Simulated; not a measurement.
# YN (Fm-3m): scan of the energy under strain

What does a strain cost in YN (Fm-3m)? The task is a scan of the energy under strain, for YN (Fm-3m).

All numbers are computed with the Python package of the program. Level of theory: DFT PBE, plane waves, PAW.

### Step 1. Starting point

It takes space group Fm-3m (No. 225, cubic). The conventional cell has a = 4.877 Å, b = 4.877 Å, c = 4.877 Å, α = 90.00°, β = 90.00°, γ = 90.00°. Around Y (site symmetry m-3m) lie 6 N at 2.44 Å. N (site symmetry m-3m) has 6 Y at 2.44 Å as nearest neighbours.

The script holds or builds the structure itself.

### Step 2. The script

strain.py reads:

```python
"""Energy of YN under shear strain, ions carried with the cell."""

import dft
import matplotlib.pyplot as plt
import numpy as np

VECTORS = np.array([
    [0.0, 2.4385, 2.4385],
    [2.4385, 0.0, 2.4385],
    [2.4385, 2.4385, 0.0],
])
SITES = [
    ("Y", [0.0, 0.0, 0.0]),
    ("N", [0.5, 0.5, 0.5]),
]


def crystal_on(cell):
    crystal = dft.Crystal(lattice=dft.Lattice.of(cell))
    for symbol, position in SITES:
        crystal = crystal.atom(symbol, position)
    return crystal

# clamped ions: the fractional positions stay as typed
values = np.linspace(-0.01, 0.01, 7)
energies = []
for d in values:
    strain = np.array([[0, d / 2, 0], [d / 2, 0, 0], [0, 0, 0]])
    cell = VECTORS @ (np.eye(3) + strain)
    setup = (
        crystal_on(cell).calculation()
        .mixing("broyden", beta=0.1)
        .scf(extra_bands=6, algorithm="direct_min")
        .basis(470)
        .eigensolver("auto")
        .functional("PBE")
        .occupations("gaussian", width=0.02)
        .kpoints(7, 7, 7)
    )
    r = setup.run().report
    energies.append(r["free_energy_ev"] / len(SITES))
    print(f"d = {d:+.4f}  F = {energies[-1]:.5f} eV/atom")
energies = np.array(energies)

for value, e in zip(values, energies):
    print(f"strain {value:7.3f}   E - Emin = {1000 * (e - energies.min()):9.3f} meV/atom")
plt.figure(figsize=(4.5, 3))
plt.plot(values, 1000 * (energies - energies.min()), "o-")
plt.xlabel("strain")
plt.ylabel("meV/atom")
plt.tight_layout()
plt.savefig("strain.png", dpi=100)
curvature = 2 * np.polyfit(values, energies, 3)[1]
volume = abs(np.linalg.det(VECTORS)) / len(SITES)
print(f"d2E/dd2 over the volume: {curvature / volume * 160.21766:.1f} GPa")
```

### Step 3. The input behind the calls

The engine receives this input (first run):

```yaml
crystal:
  lattice:
    - [-0.0121925, 2.4385, 2.4385]
    - [2.4385, -0.0121925, 2.4385]
    - [2.4263075, 2.4263075, 0.0]
  atoms:
    - { symbol: "Y", position: [0.0, 0.0, 0.0] }
    - { symbol: "N", position: [0.5, 0.5, 0.5] }
basis:
  ecutwfc: 470.0
kpoints:
  mp_grid:
    grid: [7, 7, 7]
hamiltonian:
  xc: pbe
scf:
  algorithm: direct_min
  n_extra_bands: 6
  mixing:
    algorithm: broyden
    beta: 0.1
  occupations:
    method: gaussian
    width: 0.02
  eigensolver:
    kind: auto
```

### Step 4. Running it

Run with:

```console
$ python strain.py
```

Standard output:

```text
d = -0.0100  F = -2118.03736 eV/atom
d = -0.0067  F = -2118.03768 eV/atom
d = -0.0033  F = -2118.03787 eV/atom
d = +0.0000  F = -2118.03793 eV/atom
d = +0.0033  F = -2118.03787 eV/atom
d = +0.0067  F = -2118.03768 eV/atom
d = +0.0100  F = -2118.03736 eV/atom
strain  -0.010   E - Emin =     0.574 meV/atom
strain  -0.007   E - Emin =     0.255 meV/atom
strain  -0.003   E - Emin =     0.065 meV/atom
strain   0.000   E - Emin =     0.000 meV/atom
strain   0.003   E - Emin =     0.065 meV/atom
strain   0.007   E - Emin =     0.256 meV/atom
strain   0.010   E - Emin =     0.575 meV/atom
d2E/dd2 over the volume: 126.8 GPa
```

Wall time 23 s (1 thread of Intel Xeon Platinum 8259CL at 2.50GHz (Skylake/Cascade Lake), shared host); peak memory 0.44 GiB.

### Step 5. What changed from run to run

The engine's inputs for some of the other runs:

Run 2, against run 1:

```diff
@@ -3,3 +3,3 @@
-    - [-0.0121925, 2.4385, 2.4385]
-    - [2.4385, -0.0121925, 2.4385]
-    - [2.4263075, 2.4263075, 0.0]
+    - [-0.008128333333333333, 2.4385, 2.4385]
+    - [2.4385, -0.008128333333333333, 2.4385]
+    - [2.4303716666666664, 2.4303716666666664, 0.0]
```

Run 4, against run 1:

```diff
@@ -3,3 +3,3 @@
-    - [-0.0121925, 2.4385, 2.4385]
-    - [2.4385, -0.0121925, 2.4385]
-    - [2.4263075, 2.4263075, 0.0]
+    - [0.0, 2.4385, 2.4385]
+    - [2.4385, 0.0, 2.4385]
+    - [2.4385, 2.4385, 0.0]
```

Run 7, against run 1:

```diff
@@ -3,3 +3,3 @@
-    - [-0.0121925, 2.4385, 2.4385]
-    - [2.4385, -0.0121925, 2.4385]
-    - [2.4263075, 2.4263075, 0.0]
+    - [0.0121925, 2.4385, 2.4385]
+    - [2.4385, 0.0121925, 2.4385]
+    - [2.4506924999999997, 2.4506924999999997, 0.0]
```

### Step 6. The engine's runs

From the records of these 7 runs:

| run | strain | energy from run 4 (meV/atom) | gap on the mesh (eV) | SCF cycles | CPU time (s) |
| --- | --- | --- | --- | --- | --- |
| 1 | -0.010 | 0.57 | 0.25 | 4 | 3.5 |
| 2 | -0.007 | 0.26 | 0.26 | 4 | 3.2 |
| 3 | -0.003 | 0.06 | 0.26 | 4 | 2.8 |
| 4 | 0.000 | 0.00 | 0.27 | 4 | 0.91 |
| 5 | 0.003 | 0.06 | 0.26 | 4 | 2.5 |
| 6 | 0.007 | 0.26 | 0.26 | 4 | 3.8 |
| 7 | 0.010 | 0.57 | 0.25 | 4 | 3 |

### Step 7. What came out

```
                  quantity          value
curvature under the strain      126.8 GPa
             runs compared              7
           range of energy  0.57 meV/atom
      lowest point, strain          0.000
```

In words: Against the unstrained cell the energy per atom changes by +0.57 meV at one end of the scan and +0.57 meV at the other, and its second derivative over the volume is 126.8 GPa. Spin is left out of this run. The curvature belongs to this strain pattern and to the cell's stress; it equals a single elastic constant only for simple patterns. The gap on the mesh is very small: a semilocal functional closes or nearly closes the gap of many narrow semiconductors. The ions keep their fractional positions (clamped ions).
